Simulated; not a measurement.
# SiO2: interstitial O

Aim: put interstitial O into a supercell of SiO2 (P4_32_12 host), relax it, and see where its spin, its levels and any extra charge sit.

Method: DFT PBE, scalar-relativistic, plane waves, PAW.

### Step 1. Starting point

It takes space group P4_32_12 (No. 96, tetragonal). Conventional cell: a = 4.933 Å, b = 4.933 Å, c = 6.465 Å, α = 90.00°, β = 90.00°, γ = 90.00°. Around Si (site symmetry 2) lie 4 O at 1.62 Å. O (site symmetry 1) has 2 Si at 1.62 Å in its first shell of neighbours.

Structure file:

```cif
data_structure
_symmetry_space_group_name_H-M 'P 1'
_symmetry_Int_Tables_number 1
_cell_length_a 9.5109
_cell_length_b 9.5109
_cell_length_c 9.5109
_cell_angle_alpha 117.515
_cell_angle_beta 117.515
_cell_angle_gamma 94.360
_cell_volume 629.22
loop_
_atom_site_label
_atom_site_type_symbol
_atom_site_fract_x
_atom_site_fract_y
_atom_site_fract_z
_atom_site_occupancy
Si1 Si 0.65885 0.15885 0.31771 1
Si2 Si 0.15885 0.65885 0.31771 1
Si3 Si 0.15885 0.15885 0.81771 1
Si4 Si 0.65885 0.65885 0.81771 1
Si5 Si 0.78385 0.46615 0.00000 1
Si6 Si 0.28385 0.96615 0.00000 1
Si7 Si 0.28385 0.46615 0.50000 1
Si8 Si 0.78385 0.96615 0.50000 1
Si9 Si 0.09115 0.09115 0.18230 1
Si10 Si 0.59115 0.59115 0.18230 1
Si11 Si 0.59115 0.09115 0.68229 1
Si12 Si 0.09115 0.59115 0.68229 1
Si13 Si 0.71615 0.03385 0.00000 1
Si14 Si 0.21615 0.53385 0.00000 1
Si15 Si 0.21615 0.03385 0.50000 1
Si16 Si 0.71615 0.53385 0.50000 1
O1 O 0.08325 0.03513 0.31645 1
O2 O 0.58325 0.53514 0.31645 1
O3 O 0.58325 0.03513 0.81646 1
O4 O 0.08325 0.53514 0.81646 1
O5 O 0.66014 0.34368 0.45188 1
O6 O 0.16013 0.84368 0.45188 1
O7 O 0.16013 0.34368 0.95188 1
O8 O 0.66014 0.84368 0.95188 1
O9 O 0.46868 0.01680 0.18355 1
O10 O 0.96868 0.51680 0.18355 1
O11 O 0.96868 0.01680 0.68354 1
O12 O 0.46868 0.51680 0.68354 1
O13 O 0.64180 0.45825 0.04811 1
O14 O 0.14180 0.95825 0.04811 1
O15 O 0.14180 0.45825 0.54812 1
O16 O 0.64180 0.95825 0.54812 1
O17 O 0.79175 0.10820 0.45188 1
O18 O 0.29175 0.60820 0.45188 1
O19 O 0.29175 0.10820 0.95188 1
O20 O 0.79175 0.60820 0.95188 1
O21 O 0.71486 0.16675 0.18355 1
O22 O 0.21487 0.66675 0.18355 1
O23 O 0.21487 0.16675 0.68354 1
O24 O 0.71486 0.66675 0.68354 1
O25 O 0.90632 0.08987 0.04811 1
O26 O 0.40632 0.58986 0.04811 1
O27 O 0.40632 0.08987 0.54812 1
O28 O 0.90632 0.58986 0.54812 1
O29 O 0.23320 0.28132 0.31645 1
O30 O 0.73320 0.78132 0.31645 1
O31 O 0.73320 0.28132 0.81646 1
O32 O 0.23320 0.78132 0.81646 1
```

The runs take a perfect supercell of 48 atoms; the defect goes to fractional position (0.917, 0.750, 0.917).

### Step 2. The perfect supercell

input.yaml

```yaml
crystal:
  lattice:
    - [-4.9329, 4.9329, 6.4645]
    - [4.9329, -4.9329, 6.4645]
    - [4.9329, 4.9329, -6.4645]
  atoms:
    - { symbol: Si, position: [0.658853, 0.158852, 0.317705] }
    - { symbol: Si, position: [0.158852, 0.658853, 0.317705] }
    - { symbol: Si, position: [0.158852, 0.158852, 0.817705] }
    - { symbol: Si, position: [0.658853, 0.658853, 0.817705] }
    - { symbol: Si, position: [0.783853, 0.466148, 0.0] }
    - { symbol: Si, position: [0.283852, 0.966147, 0.0] }
    - { symbol: Si, position: [0.283852, 0.466148, 0.5] }
    - { symbol: Si, position: [0.783853, 0.966147, 0.5] }
    - { symbol: Si, position: [0.091148, 0.091148, 0.182295] }
    - { symbol: Si, position: [0.591148, 0.591148, 0.182295] }
    - { symbol: Si, position: [0.591148, 0.091148, 0.682295] }
    - { symbol: Si, position: [0.091148, 0.591148, 0.682295] }
    - { symbol: Si, position: [0.716147, 0.033853, 0.0] }
    - { symbol: Si, position: [0.216148, 0.533853, 0.0] }
    - { symbol: Si, position: [0.216148, 0.033853, 0.5] }
    - { symbol: Si, position: [0.716147, 0.533853, 0.5] }
    - { symbol: O, position: [0.08325, 0.035135, 0.316455] }
    - { symbol: O, position: [0.58325, 0.535135, 0.316455] }
    - { symbol: O, position: [0.58325, 0.035135, 0.816455] }
    - { symbol: O, position: [0.08325, 0.535135, 0.816455] }
    - { symbol: O, position: [0.660135, 0.34368, 0.451885] }
    - { symbol: O, position: [0.160135, 0.84368, 0.451885] }
    - { symbol: O, position: [0.160135, 0.34368, 0.951885] }
    - { symbol: O, position: [0.660135, 0.84368, 0.951885] }
    - { symbol: O, position: [0.46868, 0.016795, 0.183545] }
    - { symbol: O, position: [0.96868, 0.516795, 0.183545] }
    - { symbol: O, position: [0.96868, 0.016795, 0.683545] }
    - { symbol: O, position: [0.46868, 0.516795, 0.683545] }
    - { symbol: O, position: [0.641795, 0.45825, 0.048115] }
    - { symbol: O, position: [0.141795, 0.95825, 0.048115] }
    - { symbol: O, position: [0.141795, 0.45825, 0.548115] }
    - { symbol: O, position: [0.641795, 0.95825, 0.548115] }
    - { symbol: O, position: [0.79175, 0.108205, 0.451885] }
    - { symbol: O, position: [0.29175, 0.608205, 0.451885] }
    - { symbol: O, position: [0.29175, 0.108205, 0.951885] }
    - { symbol: O, position: [0.79175, 0.608205, 0.951885] }
    - { symbol: O, position: [0.714865, 0.16675, 0.183545] }
    - { symbol: O, position: [0.214865, 0.66675, 0.183545] }
    - { symbol: O, position: [0.214865, 0.16675, 0.683545] }
    - { symbol: O, position: [0.714865, 0.66675, 0.683545] }
    - { symbol: O, position: [0.90632, 0.089865, 0.048115] }
    - { symbol: O, position: [0.40632, 0.589865, 0.048115] }
    - { symbol: O, position: [0.40632, 0.089865, 0.548115] }
    - { symbol: O, position: [0.90632, 0.589865, 0.548115] }
    - { symbol: O, position: [0.233205, 0.28132, 0.316455] }
    - { symbol: O, position: [0.733205, 0.78132, 0.316455] }
    - { symbol: O, position: [0.733205, 0.28132, 0.816455] }
    - { symbol: O, position: [0.233205, 0.78132, 0.816455] }
basis:
  ecutwfc: 420
  fft_grid_basis: typed
kpoints:
  mp_grid: { grid: [2, 2, 2] }
hamiltonian:
  xc: pbe
  pseudopotentials: { kind: paw }
scf:
  occupations: { method: gaussian, width: 0.05 }
output:
  forces: true
  stress: false
  eigenvalues: true
  bader: false
  write_density: true
  volumetric_format: npy
```

The run is started by

```sh
$ dft run input.yaml --threads 4 --pin off --max-ram 10240MiB --backend cpu --events-out ev --progress --plain --runs-dir out
```

What it wrote, shortened:

```text
Warning: the atoms were moved onto the symmetric positions of the space group found under crystal.symmetry.tolerance 1.0e-5 (fractional; no operation is sought that the atoms, as they stand in a round, miss by more than twice it, and no atom is moved by as much as it), and the run uses [...]
Warning: RAYON_NUM_THREADS=4 ignored (pool sized by the plan → 4); use --threads N
[...]
Pseudopotentials: kind: paw
Pseudopotential: Si, paw, valence charge 4, recommended cutoff 420 eV (normal), Si.paw
Pseudopotential: O, paw, valence charge 6, recommended cutoff 420 eV (normal), O.paw
Functional definition: PBE
[...]
Crystal: 48 atoms, lattice volume = 629.216 Å³
Basis set: ecut = 420 eV, 12345 PW (Γ), exchange–correlation on 128×128×128 points (8 copies of the dense FFT grid, shifted against one another)
[...]
k-points: 4 of 8
[...]
SCF iter   1: F=—  HF=-28384.418584 eV  |F-HF|=—  |Δ(HF+E_count)|=         —  Δρ=1.17e-3  dr2=2.31e-3  ethr=1.77e-3  ⟨swp⟩=6.0  Hψ=3325  notcnv=0  defer=81
[...]
SCF iter   6: F=-28384.442206 eV  HF=-28384.442206 eV  |F-HF|=5.36e-8  |Δ(HF+E_count)|=   3.35e-6  Δρ=3.65e-6  dr2=6.84e-8  ethr=3.91e-11  ⟨swp⟩=10.8  Hψ=3117  notcnv=0
[...]
SCF converged after 6 iterations
Free energy (F): -28384.442206 eV
[...]
E sigma→0 (E₀):  -28384.442206 eV
Fermi energy:    5.081866 eV
[...]
--- Forces (eV/Å), atoms counted from 1 ---
  atom   1  Si    -0.02399685    -0.02399685     0.00000000
  atom   2  Si    -0.02399685    -0.02399685    -0.00000000
  atom   3  Si    -0.02399685    -0.02399685     0.00000000
  atom   4  Si    -0.02399685    -0.02399685    -0.00000000
  atom   5  Si     0.02399685    -0.02399685    -0.00000000
  atom   6  Si     0.02399685    -0.02399685     0.00000000
  atom   7  Si     0.02399685    -0.02399685     0.00000000
  atom   8  Si     0.02399685    -0.02399685     0.00000000
[...]
--- Band table (eV) ---
[...]
```

It took 6.6 s on 4 threads of Arm Neoverse V2, shared host; peak memory 2.2 GiB.

### Step 3. Relaxing the defect cell

Atoms within 3.2 Å of the site are nudged at random by about 0.03 Å, and the nearest get small starting moments, so that symmetry and spin can break.

input.yaml

```yaml
crystal:
  lattice:
    - [-4.9329, 4.9329, 6.4645]
    - [4.9329, -4.9329, 6.4645]
    - [4.9329, 4.9329, -6.4645]
  atoms:
    - { symbol: Si, position: [0.658853, 0.158852, 0.317705] }
    - { symbol: Si, position: [0.158852, 0.658853, 0.317705] }
    - { symbol: Si, position: [0.158852, 0.158852, 0.817705] }
    - { symbol: Si, position: [0.6572806735, 0.65658927, 0.8114547476], spin: 0.5 }
    - { symbol: Si, position: [0.783853, 0.466148, 0.0] }
    - { symbol: Si, position: [0.283852, 0.966147, 0.0] }
    - { symbol: Si, position: [0.283852, 0.466148, 0.5] }
    - { symbol: Si, position: [0.783853, 0.966147, 0.5] }
    - { symbol: Si, position: [0.0933988409, 0.0930217017, 0.1844738497] }
    - { symbol: Si, position: [0.591148, 0.591148, 0.182295] }
    - { symbol: Si, position: [0.591148, 0.091148, 0.682295] }
    - { symbol: Si, position: [0.091148, 0.591148, 0.682295] }
    - { symbol: Si, position: [0.716147, 0.033853, 0.0] }
    - { symbol: Si, position: [0.216148, 0.533853, 0.0] }
    - { symbol: Si, position: [0.216148, 0.033853, 0.5] }
    - { symbol: Si, position: [0.7194434591, 0.5346127508, 0.5035295494] }
    - { symbol: O, position: [0.0806841592, 0.0288810322, 0.3148900434] }
    - { symbol: O, position: [0.58325, 0.535135, 0.316455] }
    - { symbol: O, position: [0.58325, 0.035135, 0.816455] }
    - { symbol: O, position: [0.0876256653, 0.5369773532, 0.8153150384] }
    - { symbol: O, position: [0.660135, 0.34368, 0.451885] }
    - { symbol: O, position: [0.160135, 0.84368, 0.451885] }
    - { symbol: O, position: [0.160135, 0.34368, 0.951885] }
    - { symbol: O, position: [0.6616986438, 0.8479167785, 0.9563579034] }
    - { symbol: O, position: [0.46868, 0.016795, 0.183545] }
    - { symbol: O, position: [0.96868, 0.516795, 0.183545] }
    - { symbol: O, position: [0.96868, 0.016795, 0.683545] }
    - { symbol: O, position: [0.46868, 0.516795, 0.683545] }
    - { symbol: O, position: [0.641795, 0.45825, 0.048115] }
    - { symbol: O, position: [0.1424768483, 0.958573008, 0.048482499], spin: 0.5 }
    - { symbol: O, position: [0.141795, 0.45825, 0.548115] }
    - { symbol: O, position: [0.641795, 0.95825, 0.548115] }
    - { symbol: O, position: [0.79175, 0.108205, 0.451885] }
    - { symbol: O, position: [0.29175, 0.608205, 0.451885] }
    - { symbol: O, position: [0.29175, 0.108205, 0.951885] }
    - { symbol: O, position: [0.7927285798, 0.6086809283, 0.9521864284], spin: 0.5 }
    - { symbol: O, position: [0.714865, 0.16675, 0.183545] }
    - { symbol: O, position: [0.214865, 0.66675, 0.183545] }
    - { symbol: O, position: [0.214865, 0.16675, 0.683545] }
    - { symbol: O, position: [0.7128007087, 0.6687921961, 0.6845929241], spin: 0.5 }
    - { symbol: O, position: [0.9050311971, 0.0899378071, 0.0469396536] }
    - { symbol: O, position: [0.40632, 0.589865, 0.048115] }
    - { symbol: O, position: [0.40632, 0.089865, 0.548115] }
    - { symbol: O, position: [0.9098254549, 0.5898965986, 0.5511747018] }
    - { symbol: O, position: [0.233205, 0.28132, 0.316455] }
    - { symbol: O, position: [0.733205, 0.78132, 0.316455] }
    - { symbol: O, position: [0.733205, 0.28132, 0.816455] }
    - { symbol: O, position: [0.233205, 0.78132, 0.816455] }
    - { symbol: O, position: [0.9117580392, 0.7427542602, 0.9114891662], spin: 0.5 }
magnetization:
  spin_polarized: true
basis:
  ecutwfc: 420
  fft_grid_basis: typed
kpoints:
  mp_grid: { grid: [2, 2, 2] }
hamiltonian:
  xc: pbe
  pseudopotentials: { kind: paw }
scf:
  occupations: { method: gaussian, width: 0.05 }
output:
  forces: true
  stress: false
  eigenvalues: false
  bader: false
  write_density: false
  volumetric_format: npy
  populations: true
relax:
  adjacent_minimum: "off"
  max_steps: 30
  f_tol: 0.05
```

The run is started by

```sh
$ dft run input.yaml --threads 4 --pin off --max-ram 10240MiB --backend cpu --events-out ev --progress --plain --runs-dir out
```

What it wrote:

```text
settings of this run that can trade accuracy for cost: output.eigenvalues: false. Do not mix this run's numbers with those of runs without the same settings; the input reference describes each key
Warning: RAYON_NUM_THREADS=4 ignored (pool sized by the plan → 4); use --threads N
Engine: dft, aarch64-unknown-linux-gnu
[... 4 set-up lines as earlier in the session ...]
  parameter kappa = 0.804
  parameter beta = 0.06672455060314922
  exchange = pbe_x(kappa = kappa, mu = beta*pi^2/3)
  correlation = pbe_c(beta = beta)
Crystal: 49 atoms, lattice volume = 629.216 Å³
Basis set: ecut = 420 eV, 12345 PW (Γ), exchange–correlation on 128×128×128 points (8 copies of the dense FFT grid, shifted against one another)
Bands: 182, of which v1, the nominal top of the filled ones, is band 131 counted from 1 (130 counted from 0)
Symmetry: 1 space group operations
Space group: P1 (ITA 1), of the structure as read, at distance tolerance 8.6e-5 Å
Magnetic group: BNS 1.1 (UNI 1), of the structure as read, at distance tolerance 8.6e-5 Å
k-points: 8
Non-local potential: Si, projectors of the file, l = 0: 2, l = 1: 2, l = 2: 2
Non-local potential: O, projectors of the file, l = 0: 2, l = 1: 2, l = 2: 1
PAW form: soft (Blöchl's): semilocal exchange-correlation on the pseudo side does not see the compensation charge
PAW one-centre angular grid: Si, 110 points (default); XC on 64 Gauss nodes
PAW one-centre angular grid: O, 110 points (default); XC on 64 Gauss nodes
Initial density: superposition of atomic densities (chi_scale 0.1, normalization cell, long waves kept (reshape's long-wave potential 0.16 eV rms))
Starting moments: Σ|m| = 2.5 μB on 5 of 49 sites
Initial wavefunctions: pseudopotential atomic-orbital guess
Functional: x = pbe(κ = 0.804, μ = 0.2195149727645171), c = pbe(β = 0.06672455060314922)
SCF iter   1: F=—  HF=-28970.934253 eV  |F-HF|=—  |Δ(HF+E_count)|=         —  Δρ=7.00e-2 (↑6.41e-2 ↓7.00e-2)  dr2=9.48e1  dr2_m=2.00e0  M=1.999 μB ∫|m|=2.138 μB  β_m=0.30  ethr=3.10e-3  ⟨swp⟩=6.5  Hψ=13012  notcnv=0  defer=187
preconditioner: auto → Resta (q_TF=auto, 2.358 Å⁻¹)  ε∞=2.8  [insulator: Δε(μ)=0.229 eV  Ē_g=17.875 eV  σ=0.050 eV  W_gap=1.00  n_scr=152 (ndim 8)  ℏωp=24.0 eV  f_vac=0.038  D(μ)=0.07/eV (n_scr^D=0)  ε∞_Penn≈2.8]
spin=Collinear: Resta preconditioning applied to the charge; magnetization (m = ρ↑ − ρ↓) channel mixes plain (no charge-response kernel on spin).
SCF iter   2: F=—  HF=-28948.354308 eV  |F-HF|=—  |Δ(HF+E_count)|=    2.26e1  Δρ=3.33e-2 (↑3.10e-2 ↓3.33e-2)  dr2=2.01e1  dr2_m=9.35e-1  M=2.000 μB ∫|m|=2.113 μB  β_m=0.30  ethr=3.10e-3  ⟨swp⟩=3.0  Hψ=5652  notcnv=0  defer=690
SCF iter   3: F=—  HF=-28944.170483 eV  |F-HF|=—  |Δ(HF+E_count)|=    4.18e0  Δρ=1.82e-2 (↑1.81e-2 ↓1.82e-2)  dr2=2.74e0  dr2_m=4.59e-1  M=2.000 μB ∫|m|=2.099 μB  β_m=0.30  ethr=3.10e-3  ⟨swp⟩=2.2  Hψ=5305  notcnv=0  defer=722
SCF iter   4: F=—  HF=-28944.240913 eV  |F-HF|=—  |Δ(HF+E_count)|=   7.04e-2  Δρ=8.15e-3 (↑6.52e-3 ↓8.15e-3)  dr2=1.41e-1  dr2_m=2.75e-1  M=2.000 μB ∫|m|=2.099 μB  β_m=0.30  ethr=1.05e-3  ⟨swp⟩=2.0  Hψ=4262  notcnv=0  defer=722
SCF iter   5: F=—  HF=-28944.358296 eV  |F-HF|=—  |Δ(HF+E_count)|=   1.17e-1  Δρ=5.28e-3 (↑5.28e-3 ↓5.25e-3)  dr2=2.32e-2  dr2_m=1.50e-1  M=2.000 μB ∫|m|=2.087 μB  β_m=0.30  ethr=5.40e-5  ⟨swp⟩=2.1  Hψ=4030  notcnv=0  defer=722
SCF iter   6: F=—  HF=-28944.413222 eV  |F-HF|=—  |Δ(HF+E_count)|=   5.49e-2  Δρ=4.01e-3 (↑4.01e-3 ↓3.85e-3)  dr2=8.43e-3  dr2_m=8.59e-2  M=2.000 μB ∫|m|=2.084 μB  β_m=0.30  ethr=8.84e-6  ⟨swp⟩=2.0  Hψ=5440  notcnv=0  defer=722
SCF iter   7: F=—  HF=-28944.447645 eV  |F-HF|=—  |Δ(HF+E_count)|=   3.44e-2  Δρ=3.01e-3 (↑3.01e-3 ↓2.82e-3)  dr2=8.79e-4  dr2_m=4.86e-2  M=2.000 μB ∫|m|=2.082 μB  β_m=0.30  ethr=3.22e-6  ⟨swp⟩=2.0  Hψ=4380  notcnv=0  defer=722
Mixer restart at iter 7: flushing history
[... 111 lines left out ...]
    - { symbol: O, position: [0.08090664155389923, 0.5029139045737205, 0.7974454651093165] }
    - { symbol: O, position: [0.6563663141158111, 0.32893443597594213, 0.4545317012347942] }
    - { symbol: O, position: [0.1437908102623787, 0.8490463547494669, 0.4291459266567377] }
    - { symbol: O, position: [0.16897158427260003, 0.33310515363511417, 0.9576526538690375] }
    - { symbol: O, position: [0.6698122326465137, 0.8558068880885901, 0.966790207773057] }
    - { symbol: O, position: [0.47570380765923903, 0.0029848140079306307, 0.17194802108896703] }
    - { symbol: O, position: [0.9653615787060394, 0.5183736795806531, 0.18457809966189992] }
    - { symbol: O, position: [0.9789109882477252, 0.0080565593009648, 0.6800134242650746] }
    - { symbol: O, position: [0.44840372632493974, 0.5376108671385227, 0.7006270445159881] }
    - { symbol: O, position: [0.6369311492572969, 0.4400751248864202, 0.05069975999909855] }
    - { symbol: O, position: [0.16407045422624372, 0.9966389460758771, 0.06397451444378588] }
    - { symbol: O, position: [0.11675682197036291, 0.459766079210093, 0.5244070920930584] }
    - { symbol: O, position: [0.6518419101850729, 0.9548886441603106, 0.5564236079982638] }
    - { symbol: O, position: [0.7958224707521482, 0.09454536111905137, 0.44543810186158267] }
    - { symbol: O, position: [0.2919536594335017, 0.6351082586382572, 0.46502105615850775] }
    - { symbol: O, position: [0.3089936283148147, 0.09746959499520702, 0.9345067086544402] }
    - { symbol: O, position: [0.7667000690690129, 0.5996588478848628, 0.9497296737362106] }
    - { symbol: O, position: [0.7271592340040877, 0.17734873792252784, 0.19481588692678922] }
    - { symbol: O, position: [0.2060189851271777, 0.6579407565085571, 0.16880670509648665] }
    - { symbol: O, position: [0.22247529576958233, 0.17502461313628478, 0.6827955852138914] }
    - { symbol: O, position: [0.6814013712850542, 0.6485815383381414, 0.6659988191039534] }
    - { symbol: O, position: [0.9119811588468067, 0.10609495004805686, 0.0493509269427278] }
    - { symbol: O, position: [0.4086324761603428, 0.5854598066622426, 0.049701832233420964] }
    - { symbol: O, position: [0.41278251795687443, 0.08502646127198185, 0.5433119617179399] }
    - { symbol: O, position: [0.8932634783373135, 0.5893905495172214, 0.5563397013617992] }
    - { symbol: O, position: [0.24022708089561745, 0.31038234772007683, 0.3212694401619082] }
    - { symbol: O, position: [0.735846858600914, 0.766656402138538, 0.3215322883315138] }
    - { symbol: O, position: [0.7377264786804979, 0.2797607129091415, 0.818539637504052] }
    - { symbol: O, position: [0.2227230134921533, 0.7727833054697044, 0.8175996155407256] }
    - { symbol: O, position: [0.9578828948625766, 0.7664651249600484, 0.9408870563311943] }
--- Löwdin populations: 49 sites ---
  site symbol       q [e]    m [muB]
     0     Si      2.2152    -0.0000
     1     Si      2.2117    -0.0004
     2     Si      2.2166    -0.0001
     3     Si      2.2135    -0.0097
     4     Si      2.2100     0.0002
     5     Si      2.2032    -0.0004
     6     Si      2.2225     0.0001
     7     Si      2.2074    -0.0000
     8     Si      2.2109    -0.0059
     9     Si      2.2143     0.0000
    10     Si      2.2137    -0.0000
    11     Si      2.2112    -0.0017
    12     Si      2.2138    -0.0001
    13     Si      2.2129    -0.0005
    14     Si      2.2084    -0.0003
    15     Si      2.2129    -0.0019
    16      O      6.7822     0.0041
    17      O      6.7808     0.0022
    18      O      6.7813     0.0001
    19      O      6.7795    -0.0001
    20      O      6.7808     0.0003
    21      O      6.7856    -0.0000
    22      O      6.7812     0.0001
    23      O      6.7806    -0.0005
    24      O      6.7807     0.0020
    25      O      6.7832    -0.0001
    26      O      6.7825    -0.0000
    27      O      6.7812     0.0032
    28      O      6.7803     0.0052
    29      O      6.7390     0.1130
    30      O      6.7832     0.0003
    31      O      6.7845     0.0000
    32      O      6.7823     0.0001
    33      O      6.7819     0.0007
    34      O      6.7799     0.0049
    35      O      6.7629     0.0560
    36      O      6.7804     0.0001
    37      O      6.7817     0.0076
    38      O      6.7817     0.0003
    39      O      6.7448     0.0961
    40      O      6.7789     0.0005
    41      O      6.7816     0.0002
    42      O      6.7849     0.0000
    43      O      6.7814     0.0024
    44      O      6.7819     0.0020
    45      O      6.7825    -0.0000
    46      O      6.7822     0.0004
    47      O      6.7860    -0.0007
    48      O      6.1499     1.7240
  spilling = 0.013476 (of n_electrons = 262.000000)
settings of this run that can trade accuracy for cost: output.eigenvalues: false. Do not mix this run's numbers with those of runs without the same settings; the input reference describes each key
```

Run time: 4.5 min. Hardware: 4 threads of Arm Neoverse V2, shared host; peak memory 3.2 GiB.

```
step  energy from step 1 (eV)  largest force component (eV/Å)
   1                    0.000                           4.417
   2                   -0.833                           2.340
   3                   -1.385                           0.363
   4                   -1.437                           0.223
   5                   -1.466                           0.235
   6                   -1.468                           0.211
   7                   -1.479                           0.065
   8                   -1.480                           0.022
```

(Continued in part 2 of 3.)
